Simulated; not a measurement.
# PdPtSe4: one candidate of a structure search, part 2 of 3

Aim: relax a trial structure of PdPtSe4 and see where it ends.

DFT PBE, scalar-relativistic, plane waves, PAW.

## (4) Coarse relaxation

input.yaml reads:

```yaml
crystal:
  lattice:
    - [3.4068662, 0.0, 0.0]
    - [0.0, 3.5118889, 0.0]
    - [0.0, -0.02893668, 12.03326295]
  atoms:
    - { symbol: Pd, position: [0.0, 0.5, 0.0] }
    - { symbol: Pt, position: [0.5, 0.0, 0.0] }
    - { symbol: Se, position: [0.60933542, 0.61876607, 0.96291536] }
    - { symbol: Se, position: [0.89066458, 0.11876607, 0.96291536] }
    - { symbol: Se, position: [0.39066458, 0.38123393, 0.03708464] }
    - { symbol: Se, position: [0.10933542, 0.88123393, 0.03708464] }
basis:
  ecutwfc: 420
kpoints:
  mp_grid: { grid: [6, 6, 2] }
hamiltonian:
  xc: pbe
scf:
  occupations: { method: gaussian, width: 0.1 }
  lower_state_search: "off"
output:
  forces: true
  stress: true
  eigenvalues: true
relax:
  adjacent_minimum: "off"
  f_tol: 0.04
  max_steps: 70
  cell: { stress_tol: 0.4 }
```

Launch:

```bash
dft run input.yaml --threads 1 --pin off --max-ram 2560MiB --backend cpu --events-out ev --progress --plain --runs-dir out
```

Standard output:

```text
Warning: RAYON_NUM_THREADS=1 ignored (pool sized by the plan → 1); use --threads N
Engine: dft, aarch64-unknown-linux-gnu
Pseudopotentials: kind: paw
Pseudopotential: Pd, paw, valence charge 18, recommended cutoff 420 eV (normal), Pd.paw
Pseudopotential: Pt, paw, valence charge 18, recommended cutoff 420 eV (normal), Pt.paw
Pseudopotential: Se, paw, valence charge 16, recommended cutoff 420 eV (normal), Se.paw
Functional definition: PBE
  parameter kappa = 0.804
  parameter beta = 0.06672455060314922
  exchange = pbe_x(kappa = kappa, mu = beta*pi^2/3)
  correlation = pbe_c(beta = beta)
Crystal: 6 atoms, lattice volume = 143.972 Å³
Basis set: ecut = 420 eV, 2769 PW (Γ), exchange–correlation on 48×48×162 points (8 copies of the dense FFT grid, shifted against one another)
Bands: 60, of which v1, the nominal top of the filled ones, is band 50 counted from 1 (49 counted from 0)
Symmetry: 2 space group operations
Space group: P-1 (ITA 2), of the structure as read, at distance tolerance 5.2e-5 Å
k-points: 40 of 72
Non-local potential: Pd, projectors of the file, l = 0: 2, l = 1: 2, l = 2: 2, l = 3: 1
Non-local potential: Pt, projectors of the file, l = 0: 3, l = 1: 2, l = 2: 2, l = 3: 1
Non-local potential: Se, projectors of the file, l = 0: 2, l = 1: 2, l = 2: 3, l = 3: 1
PAW form: soft (Blöchl's): semilocal exchange-correlation on the pseudo side does not see the compensation charge
PAW one-centre angular grid: Pd, 590 points (default); XC on 64 Gauss nodes
PAW one-centre angular grid: Pt, 590 points (default); XC on 64 Gauss nodes
PAW one-centre angular grid: Se, 590 points (default); XC on 64 Gauss nodes
Initial density: superposition of atomic densities (neutral atoms: chi_scale 0, normalization atom), corrected by the library's trained network
Initial wavefunctions: pseudopotential atomic-orbital guess
Functional: x = pbe(κ = 0.804, μ = 0.2195149727645171), c = pbe(β = 0.06672455060314922)
SCF iter   1: F=—  HF=-41341.928066 eV  |F-HF|=—  |Δ(HF+E_count)|=         —  Δρ=4.70e-1  dr2=6.51e2  ethr=1.77e-3  ⟨swp⟩=30.6  Hψ=32143  notcnv=0  defer=116
preconditioner: auto → LDOS  [metal: Δε(μ)=0.045 eV  Ē_g=16.633 eV  σ=0.100 eV  W_gap=0.25  n_scr=36 (ndim 8)  ℏωp=13.5 eV  f_vac=0.513  D(μ)=2.37/eV (n_scr^D=6)  β→1.0]
SCF iter   2: F=—  HF=-41563.714569 eV  |F-HF|=—  |Δ(HF+E_count)|=    2.22e2  Δρ=6.94e-1  dr2=5.72e3  ethr=1.77e-3  ⟨swp⟩=20.1  Hψ=40218  notcnv=0  defer=132  recentre
SCF iter   3: F=—  HF=-41116.234259 eV  |F-HF|=—  |Δ(HF+E_count)|=    4.47e2  Δρ=2.07e-1  dr2=1.81e2  ethr=1.77e-3  ⟨swp⟩=19.7  Hψ=35087  notcnv=0  defer=290
SCF iter   4: F=—  HF=-41059.839363 eV  |F-HF|=—  |Δ(HF+E_count)|=    5.64e1  Δρ=5.62e-2  dr2=3.44e1  ethr=1.77e-3  ⟨swp⟩=11.7  Hψ=12743  notcnv=0  defer=333
SCF iter   5: F=—  HF=-41054.163622 eV  |F-HF|=—  |Δ(HF+E_count)|=    5.68e0  Δρ=3.74e-2  dr2=2.39e1  ethr=1.77e-3  ⟨swp⟩=8.1  Hψ=7921  notcnv=0  defer=289
SCF iter   6: F=—  HF=-41050.729350 eV  |F-HF|=—  |Δ(HF+E_count)|=    3.43e0  Δρ=2.88e-2  dr2=1.87e1  ethr=1.77e-3  ⟨swp⟩=6.7  Hψ=5208  notcnv=0  defer=221
SCF iter   7: F=—  HF=-41045.456195 eV  |F-HF|=—  |Δ(HF+E_count)|=    5.27e0  Δρ=2.29e-2  dr2=1.08e1  ethr=1.77e-3  ⟨swp⟩=8.0  Hψ=5403  notcnv=0  defer=241
SCF iter   8: F=—  HF=-41040.896457 eV  |F-HF|=—  |Δ(HF+E_count)|=    4.56e0  Δρ=1.27e-2  dr2=3.31e0  ethr=1.77e-3  ⟨swp⟩=10.1  Hψ=6880  notcnv=0  defer=213
SCF iter   9: F=—  HF=-41039.223381 eV  |F-HF|=—  |Δ(HF+E_count)|=    1.67e0  Δρ=5.33e-3  dr2=1.59e-1  ethr=1.77e-3  ⟨swp⟩=11.0  Hψ=7995  notcnv=0  defer=191
SCF iter  10: F=—  HF=-41039.210885 eV  |F-HF|=—  |Δ(HF+E_count)|=   1.25e-2  Δρ=1.82e-3  dr2=5.11e-3  ethr=1.59e-4  ⟨swp⟩=6.9  Hψ=5694  notcnv=0  defer=164
SCF iter  11: F=—  HF=-41039.215603 eV  |F-HF|=—  |Δ(HF+E_count)|=   4.72e-3  Δρ=6.35e-4  dr2=5.74e-4  ethr=5.11e-6  ⟨swp⟩=7.3  Hψ=10511  notcnv=0  defer=125
SCF iter  12: F=—  HF=-41039.215869 eV  |F-HF|=—  |Δ(HF+E_count)|=   2.65e-4  Δρ=3.15e-4  dr2=7.82e-4  ethr=5.74e-7  ⟨swp⟩=5.3  Hψ=8273  notcnv=0  defer=118
SCF iter  13: F=—  HF=-41039.215674 eV  |F-HF|=—  |Δ(HF+E_count)|=   1.94e-4  Δρ=5.07e-5  dr2=5.55e-6  ethr=5.74e-7  ⟨swp⟩=3.4  Hψ=4241  notcnv=0  defer=116
SCF iter  14: F=—  HF=-41039.215674 eV  |F-HF|=—  |Δ(HF+E_count)|=   1.64e-7  Δρ=2.24e-5  dr2=3.06e-6  ethr=5.55e-9  ⟨swp⟩=8.4  Hψ=10965  notcnv=0  defer=116
SCF iter  15: F=—  HF=-41039.215674 eV  |F-HF|=—  |Δ(HF+E_count)|=   3.38e-7  Δρ=1.10e-5  dr2=1.05e-6  ethr=3.06e-9  ⟨swp⟩=3.6  Hψ=4367  notcnv=0  defer=115
SCF iter  16: F=-41039.215674 eV  HF=-41039.215674 eV  |F-HF|=5.81e-8  |Δ(HF+E_count)|=   5.73e-8  Δρ=3.40e-6  dr2=7.68e-8  ethr=1.00e-10  ⟨swp⟩=39.9  Hψ=46644  notcnv=0
SCF 1 converged in 16 iterations: F = -41039.215674 eV  dr2 = 7.68e-8
relax step   1: F+E_penalty+E_count = -41039.21567372 eV  Δ(F+E_penalty+E_count) = +0.000e0 eV  max|allowed force component| = 1.412e2 eV/Å  Δτ_max = 0.0000 Å  P = +762.989 GPa  Ω = 143.972 Å³  (16 SCF iters, dr2 threshold 1.00e-7 eV, accepted)
[... from here on, the SCF cycles and remarks between the steps are left out ...]
relax step   2: F+E_penalty+E_count = -41179.15529564 eV  Δ(F+E_penalty+E_count) = -1.399e2 eV  max|allowed force component| = 9.434e1 eV/Å  Δτ_max = 0.1452 Å  P = +450.547 GPa  Ω = 159.257 Å³  energy of the carried Pulay correction = -2.140e-1 eV  (8 SCF iters, dr2 threshold 6.00e-7 eV, accepted)
relax step   3: F+E_penalty+E_count = -41280.58010481 eV  Δ(F+E_penalty+E_count) = -1.014e2 eV  max|allowed force component| = 5.087e1 eV/Å  Δτ_max = 0.1941 Å  P = +231.950 GPa  Ω = 178.059 Å³  energy of the carried Pulay correction = -4.496e-1 eV  (9 SCF iters, dr2 threshold 6.00e-7 eV, accepted)
relax step   4: F+E_penalty+E_count = -41333.05271799 eV  Δ(F+E_penalty+E_count) = -5.247e1 eV  max|allowed force component| = 2.516e1 eV/Å  Δτ_max = 0.1903 Å  P = +111.639 GPa  Ω = 197.568 Å³  energy of the carried Pulay correction = -6.670e-1 eV  (8 SCF iters, dr2 threshold 6.00e-7 eV, accepted)
relax step   5: F+E_penalty+E_count = -41356.23590413 eV  Δ(F+E_penalty+E_count) = -2.318e1 eV  max|allowed force component| = 1.266e1 eV/Å  Δτ_max = 0.1641 Å  P = +52.600 GPa  Ω = 216.028 Å³  energy of the carried Pulay correction = -8.516e-1 eV  (8 SCF iters, dr2 threshold 6.00e-7 eV, accepted)
relax step   6: F+E_penalty+E_count = -41366.27669531 eV  Δ(F+E_penalty+E_count) = -1.004e1 eV  max|allowed force component| = 5.414e0 eV/Å  Δτ_max = 0.1599 Å  P = +21.400 GPa  Ω = 232.329 Å³  energy of the carried Pulay correction = -1.000e0 eV  (8 SCF iters, dr2 threshold 6.00e-7 eV, accepted)
relax step   7: F+E_penalty+E_count = -41369.80452266 eV  Δ(F+E_penalty+E_count) = -3.528e0 eV  max|allowed force component| = 1.376e0 eV/Å  Δτ_max = 0.2000 Å  P = +4.060 GPa  Ω = 242.806 Å³  energy of the carried Pulay correction = -1.089e0 eV  (11 SCF iters, dr2 threshold 6.00e-7 eV, accepted)
relax step   8: F+E_penalty+E_count = -41370.24598435 eV  Δ(F+E_penalty+E_count) = -4.415e-1 eV  max|allowed force component| = 1.005e0 eV/Å  Δτ_max = 0.1122 Å  P = +4.019 GPa  Ω = 231.878 Å³  energy of the carried Pulay correction = -9.961e-1 eV  (7 SCF iters, dr2 threshold 6.00e-7 eV, accepted)
relax step   9: F+E_penalty+E_count = -41370.51797514 eV  Δ(F+E_penalty+E_count) = -2.720e-1 eV  max|allowed force component| = 3.675e-1 eV/Å  Δτ_max = 0.1042 Å  P = +0.857 GPa  Ω = 230.557 Å³  energy of the carried Pulay correction = -9.845e-1 eV  (8 SCF iters, dr2 threshold 6.00e-7 eV, accepted)
relax step  10: F+E_penalty+E_count = -41370.65787274 eV  Δ(F+E_penalty+E_count) = -1.399e-1 eV  max|allowed force component| = 3.723e-1 eV/Å  Δτ_max = 0.0988 Å  P = +0.528 GPa  Ω = 223.657 Å³  energy of the carried Pulay correction = -9.226e-1 eV  (7 SCF iters, dr2 threshold 6.00e-7 eV, accepted)
relax step  11: F+E_penalty+E_count = -41370.84033882 eV  Δ(F+E_penalty+E_count) = -1.825e-1 eV  max|allowed force component| = 2.072e-1 eV/Å  Δτ_max = 0.1864 Å  P = -0.198 GPa  Ω = 214.768 Å³  energy of the carried Pulay correction = -8.396e-1 eV  (8 SCF iters, dr2 threshold 6.00e-7 eV, accepted)
relax step  12: F+E_penalty+E_count = -41370.92672229 eV  Δ(F+E_penalty+E_count) = -8.638e-2 eV  max|allowed force component| = 3.163e-1 eV/Å  Δτ_max = 0.1792 Å  P = +0.421 GPa  Ω = 214.780 Å³  energy of the carried Pulay correction = -8.397e-1 eV  (7 SCF iters, dr2 threshold 6.00e-7 eV, accepted)
relax step  13: F+E_penalty+E_count = -41371.01411990 eV  Δ(F+E_penalty+E_count) = -8.740e-2 eV  max|allowed force component| = 7.733e-1 eV/Å  Δτ_max = 0.1774 Å  P = +0.691 GPa  Ω = 225.960 Å³  energy of the carried Pulay correction = -9.435e-1 eV  (7 SCF iters, dr2 threshold 6.00e-7 eV, accepted)
relax step  14: F+E_penalty+E_count = -41371.44893102 eV  Δ(F+E_penalty+E_count) = -4.348e-1 eV  max|allowed force component| = 7.703e-1 eV/Å  Δτ_max = 0.1912 Å  P = -0.143 GPa  Ω = 229.163 Å³  energy of the carried Pulay correction = -9.722e-1 eV  (7 SCF iters, dr2 threshold 6.00e-7 eV, accepted)
relax step  15: F+E_penalty+E_count = -41371.87786062 eV  Δ(F+E_penalty+E_count) = -4.289e-1 eV  max|allowed force component| = 4.922e-1 eV/Å  Δτ_max = 0.1914 Å  P = -0.480 GPa  Ω = 230.858 Å³  energy of the carried Pulay correction = -9.871e-1 eV  (7 SCF iters, dr2 threshold 6.00e-7 eV, accepted)
relax step  16: F+E_penalty+E_count = -41372.15001929 eV  Δ(F+E_penalty+E_count) = -2.722e-1 eV  max|allowed force component| = 1.501e-1 eV/Å  Δτ_max = 0.1965 Å  P = -0.300 GPa  Ω = 229.217 Å³  energy of the carried Pulay correction = -9.726e-1 eV  (6 SCF iters, dr2 threshold 6.00e-7 eV, accepted)
relax step  17: F+E_penalty+E_count = -41372.28106094 eV  Δ(F+E_penalty+E_count) = -1.310e-1 eV  max|allowed force component| = 8.915e-2 eV/Å  Δτ_max = 0.1036 Å  P = +0.565 GPa  Ω = 220.330 Å³  energy of the carried Pulay correction = -8.920e-1 eV  (7 SCF iters, dr2 threshold 6.00e-7 eV, accepted)
relax step  18: F+E_penalty+E_count = -41372.18404802 eV  Δ(F+E_penalty+E_count) = +9.701e-2 eV  max|allowed force component| = 2.755e-1 eV/Å  Δτ_max = 0.1819 Å  P = -1.046 GPa  Ω = 230.103 Å³  energy of the carried Pulay correction = -9.805e-1 eV  (7 SCF iters, dr2 threshold 6.00e-7 eV, rejected (line search))
relax step  19: F+E_penalty+E_count = -41372.25800862 eV  Δ(F+E_penalty+E_count) = +2.305e-2 eV  max|allowed force component| = 5.705e-2 eV/Å  Δτ_max = 0.0937 Å  P = -0.314 GPa  Ω = 225.410 Å³  energy of the carried Pulay correction = -9.385e-1 eV  (9 SCF iters, accepted)
relax step  20: F+E_penalty+E_count = -41372.25220679 eV  Δ(F+E_penalty+E_count) = +5.802e-3 eV  max|allowed force component| = 2.839e-2 eV/Å  Δτ_max = 0.0591 Å  P = -0.269 GPa  Ω = 227.525 Å³  energy of the carried Pulay correction = -9.576e-1 eV  (6 SCF iters, dr2 threshold 6.00e-7 eV, accepted)
relax step  21: F+E_penalty+E_count = -41372.28213316 eV  Δ(F+E_penalty+E_count) = -2.993e-2 eV  max|allowed force component| = 2.789e-3 eV/Å  Δτ_max = 0.0204 Å  P = +0.125 GPa  Ω = 224.441 Å³  energy of the carried Pulay correction = -9.298e-1 eV  (6 SCF iters, dr2 threshold 6.00e-7 eV, accepted)
relax step  22: F+E_penalty+E_count = -41372.62297199 eV  Δ(F+E_penalty+E_count) = -3.408e-1 eV  max|allowed force component| = 1.138e-2 eV/Å  Δτ_max = 0.0000 Å  P = +1.221 GPa  Ω = 224.441 Å³  stress off target by 2.74e0 GPa  SCF on the basis re-selected at this cell (its energy is not comparable with the rows above)  (9 SCF iters)
relax step  23: F+E_penalty+E_count = -41372.71738635 eV  Δ(F+E_penalty+E_count) = -9.441e-2 eV  max|allowed force component| = 9.339e-2 eV/Å  Δτ_max = 0.0163 Å  P = +0.594 GPa  Ω = 226.262 Å³  energy of the carried Pulay correction = -5.082e-5 eV  (6 SCF iters, dr2 threshold 6.00e-7 eV, accepted)
relax step  24: F+E_penalty+E_count = -41372.89579475 eV  Δ(F+E_penalty+E_count) = -1.784e-1 eV  max|allowed force component| = 1.539e-1 eV/Å  Δτ_max = 0.0321 Å  P = +0.702 GPa  Ω = 230.313 Å³  energy of the carried Pulay correction = -3.069e-4 eV  (7 SCF iters, dr2 threshold 6.00e-7 eV, accepted)
relax step  25: F+E_penalty+E_count = -41373.12842555 eV  Δ(F+E_penalty+E_count) = -2.326e-1 eV  max|allowed force component| = 5.070e-2 eV/Å  Δτ_max = 0.0398 Å  P = +0.927 GPa  Ω = 233.487 Å³  energy of the carried Pulay correction = -5.372e-4 eV  (6 SCF iters, dr2 threshold 6.00e-7 eV, accepted)
relax step  26: F+E_penalty+E_count = -41373.31313153 eV  Δ(F+E_penalty+E_count) = -1.847e-1 eV  max|allowed force component| = 9.826e-2 eV/Å  Δτ_max = 0.0310 Å  P = +0.565 GPa  Ω = 237.850 Å³  energy of the carried Pulay correction = -9.255e-4 eV  (7 SCF iters, dr2 threshold 6.00e-7 eV, accepted)
relax step  27: F+E_penalty+E_count = -41373.44699908 eV  Δ(F+E_penalty+E_count) = -1.339e-1 eV  max|allowed force component| = 5.879e-2 eV/Å  Δτ_max = 0.0426 Å  P = +0.483 GPa  Ω = 241.369 Å³  energy of the carried Pulay correction = -1.236e-3 eV  (7 SCF iters, dr2 threshold 6.00e-7 eV, accepted)
relax step  28: F+E_penalty+E_count = -41373.46461380 eV  Δ(F+E_penalty+E_count) = -1.761e-2 eV  max|allowed force component| = 1.293e-1 eV/Å  Δτ_max = 0.0328 Å  P = +0.035 GPa  Ω = 244.436 Å³  energy of the carried Pulay correction = -1.457e-3 eV  (7 SCF iters, dr2 threshold 6.00e-7 eV, accepted)
relax step  29: F+E_penalty+E_count = -41373.45433224 eV  Δ(F+E_penalty+E_count) = +1.028e-2 eV  max|allowed force component| = 1.316e-1 eV/Å  Δτ_max = 0.0999 Å  P = -0.214 GPa  Ω = 234.561 Å³  energy of the carried Pulay correction = -2.623e-4 eV  (8 SCF iters, dr2 threshold 6.00e-7 eV, rejected (line search))
relax step  30: F+E_penalty+E_count = -41373.48094435 eV  Δ(F+E_penalty+E_count) = -1.633e-2 eV  max|allowed force component| = 6.218e-3 eV/Å  Δτ_max = 0.0639 Å  P = +0.003 GPa  Ω = 237.410 Å³  energy of the carried Pulay correction = -7.036e-4 eV  (9 SCF iters, accepted)
relax step  31: F+E_penalty+E_count = -41373.54278872 eV  Δ(F+E_penalty+E_count) = -6.184e-2 eV  max|allowed force component| = 6.162e-3 eV/Å  Δτ_max = 0.0000 Å  P = +0.444 GPa  Ω = 237.410 Å³  stress off target by 1.25e0 GPa  SCF on the basis re-selected at this cell (its energy is not comparable with the rows above)  (9 SCF iters)
relax step  32: F+E_penalty+E_count = -41373.55808327 eV  Δ(F+E_penalty+E_count) = -1.529e-2 eV  max|allowed force component| = 2.255e-2 eV/Å  Δτ_max = 0.0127 Å  P = +0.054 GPa  Ω = 239.905 Å³  energy of the carried Pulay correction = -2.644e-4 eV  (7 SCF iters, dr2 threshold 6.00e-7 eV, accepted)
relax step  33: F+E_penalty+E_count = -41373.55832390 eV  Δ(F+E_penalty+E_count) = -2.406e-4 eV  max|allowed force component| = 2.258e-2 eV/Å  Δτ_max = 0.0000 Å  P = +0.051 GPa  Ω = 239.905 Å³  stress off target by 2.21e-1 GPa  SCF on the basis re-selected at this cell (its energy is not comparable with the rows above)  (6 SCF iters)
basis re-selected at this cell: Δ(F+E_penalty+E_count) = -2.406e-4 eV, ΔP = -0.002 GPa vs the last step (what re-selecting the basis moved, of the pressure what is left beyond the Pulay correction that the steps carried, after the strain that the cell walked since its last selection, with what the two solves' SCF thresholds leave and, on support functions, any second-order correction that the steps lacked; it is no measure of the basis error at this ecutwfc). This SCF's stress stands 2.21e-1 GPa from its target on what of the cell is left free (relax.cell.stress_tol is 4.00e-1 GPa) and its largest allowed force component is 2.26e-2 eV/Å (relax.f_tol is 4.00e-2 eV/Å): within both
SCF converged after 6 iterations
Free energy (F): -41373.558324 eV
Harris-Foulkes:  -41373.558324 eV  (|F-HF|=6.83e-8)
Internal energy: -41373.550350 eV  (E = F + TS)
E sigma→0 (E₀):  -41373.554337 eV
Entropy (-TS):   -0.007974 eV (-1.329 meV/atom)
Fermi energy:    3.801937 eV
--- Per-component energies (eV) ---
  E_band       = -2749.405664
  E_kinetic    = 1619.954449
  E_local      = -41645.484907  (includes V_loc(G=0)·N_el)
  E_nonlocal   = -1962.574503
  E_hartree    = 19945.075734
  E_xc         = -844.957816
  E_vxc        = -904.006992  (∫ρ·V_xc dr)
  E_paw        = -20851.982169  (= ΣΔE_a)
  E_vpaw       = 252.560587  (= ΣTr[D̂ρ^β])
  E_aug_tail   = -0.001957  (compensation charges beyond the density's cutoff)
  E_ewald      = 2366.420818
  E_smearing   = -0.007974  (= −TS)
  E_closure    = 0.000000  (closes the sum)
  Σ components = -41373.558324   (vs F -41373.558324, Δ=0.00e0)
--- Forces (eV/Å), atoms counted from 1 ---
  atom   1  Pd     0.00000000     0.00000000     0.00000000
  atom   2  Pt     0.00000000     0.00000000     0.00000000
  atom   3  Se    -0.00880563     0.01316706     0.02258130
  atom   4  Se     0.01273434    -0.00957053     0.02228833
  atom   5  Se     0.00880563    -0.01316706    -0.02258130
  atom   6  Se    -0.01273434     0.00957053    -0.02228833
  max |Σ_I F_I| component: 3.47e-18 eV/Å
--- Stress (GPa, compression-positive) ---
        0.147478      -0.090737      -0.008572
       -0.090737       0.108270      -0.007852
       -0.008572      -0.007852      -0.101570
  P = ⅓ Tr σ = 0.0514 GPa (0.514 kbar)
--- Band table (eV; the first three rows and the last of 40) ---
  k-point 0: bands = ["-94.6612", "-81.1579", "-49.0549", "-48.9731", "-48.6457", "-47.0262", "-46.9637", "-46.6338", "-44.3098", "-44.3082", "-44.2831", "-44.2820", "-44.2711", "-44.2710", "-44.2646", "-44.2645", "-44.2581", "-44.2577", "-44.2515", "-44.2513", "-44.1673", "-44.1670", "-44.1632", "-44.1631", "-44.1630", "-44.1615", "-44.1613", "-44.1602", "-10.8660", "-10.0314", "-8.0049", "-7.9516", "-2.3697", "-2.2384", "-1.5848", "-1.1032", "-0.8137", "-0.7464", "0.0451", "0.2956", "0.9763", "1.4118", "1.4208", "1.4501", "1.5608", "1.6790", "1.7878", "1.8341", "2.0302", "4.5699", "5.2149", "5.8569", "6.3636", "6.5536", "6.7948", "7.3631", "8.5487", "8.7617", "9.9627", "10.3268"]
[... 3 lines left out ...]
--- Relaxed structure (30 steps of the walk, 28 accepted, 3 SCFs on fresh bases) ---
  F+E_penalty+E_count = -41373.55832390 eV   max|allowed force component| = 2.258e-2 eV/Å   (the final SCF, on the basis selected at the relaxed cell)
  cell:  # Å, volume = 239.9049 Å³
    - [4.5739053389898805, -0.5934060093876096, 0.020773108549549422]
    - [-0.6116988033054077, 4.583807081074516, 0.025015499253903097]
    - [0.07841208359440342, 0.04794511627658763, 11.644936996804688]
  atoms:
    - { symbol: Pd, position: [6.63396204289568e-18, 0.5000000000000001, -4.336808689942018e-19] }
    - { symbol: Pt, position: [0.5, -1.6720430378799889e-18, -4.336808689942018e-19] }
    - { symbol: Se, position: [0.7530374153566556, 0.7545632391904229, 0.8560473711780557] }
    - { symbol: Se, position: [1.2555689080551697, 0.25284717959075553, 0.8560508600179251] }
    - { symbol: Se, position: [0.24696258464334447, 0.2454367608095772, 0.14395262882194462] }
    - { symbol: Se, position: [-0.2555689080551694, 0.7471528204092444, 0.14394913998207529] }
```

Wall time 18 min (1 thread of Arm Neoverse V1, shared host); peak memory 0.74 GiB.

Step by step:

```csv
step,energy from step 1 (eV/cell),largest force component (eV/Å),pressure (GPa),volume (Å³)
1,0.0000,141.2020,762.99,143.97
2,-139.9396,94.3359,450.55,159.26
3,-241.3644,50.8717,231.95,178.06
4,-293.8370,25.1620,111.64,197.57
5,-317.0202,12.6639,52.60,216.03
6,-327.0610,5.4136,21.40,232.33
7,-330.5888,1.3758,4.06,242.81
8,-331.0303,1.0050,4.02,231.88
9,-331.3023,0.3675,0.86,230.56
10,-331.4422,0.3723,0.53,223.66
11,-331.6247,0.2072,-0.20,214.77
12,-331.7110,0.3163,0.42,214.78
13,-331.7984,0.7733,0.69,225.96
14,-332.2333,0.7703,-0.14,229.16
15,-332.6622,0.4922,-0.48,230.86
16,-332.9343,0.1501,-0.30,229.22
17,-333.0654,0.0891,0.57,220.33
18,-332.9684,0.2755,-1.05,230.10
19,-333.0423,0.0570,-0.31,225.41
20,-333.0365,0.0284,-0.27,227.53
21,-333.0665,0.0028,0.13,224.44
22,-333.4073,0.0114,1.22,224.44
23,-333.5017,0.0934,0.59,226.26
24,-333.6801,0.1539,0.70,230.31
25,-333.9128,0.0507,0.93,233.49
26,-334.0975,0.0983,0.56,237.85
27,-334.2313,0.0588,0.48,241.37
28,-334.2489,0.1293,0.04,244.44
29,-334.2387,0.1316,-0.21,234.56
30,-334.2653,0.0062,0.00,237.41
31,-334.3271,0.0062,0.44,237.41
32,-334.3424,0.0225,0.05,239.90
33,-334.3426,0.0226,0.05,239.90
```

Step 1 is the start. Steps 22, 31, 33 each repeat the geometry before them on a plane-wave basis chosen anew, so the energy can jump there without any move. Steps 18, 29 were tried and not accepted. The walk judges its steps with a correction for the finite basis (Pulay term) that this column leaves out, so accepted steps can climb here and lower ones be refused.

|  | before | after | change |
| --- | --- | --- | --- |
| a (Å) | 3.407 | 4.612 | +35.4 % |
| b (Å) | 3.512 | 4.625 | +31.7 % |
| c (Å) | 12.033 | 11.645 | -3.2 % |
| α (°) | 90.14 | 89.51 | -0.7 % |
| β (°) | 90.00 | 89.39 | -0.7 % |
| γ (°) | 90.00 | 104.99 | +16.7 % |
| volume (Å³/atom) | 24.00 | 39.98 | +66.6 % |
| shortest distance (Å) | 1.432 | 2.477 | +73.0 % |
| space group (0.01 Å) | P-1 | P-1 | same |

The end holds layers, chains or molecules that no bond joins, and this functional has no dispersion term, so the space between them comes out too large.

Forces and stress were held to the start's 2 operations: a distortion of lower symmetry was not tested.

(Continued in part 3 of 3.)
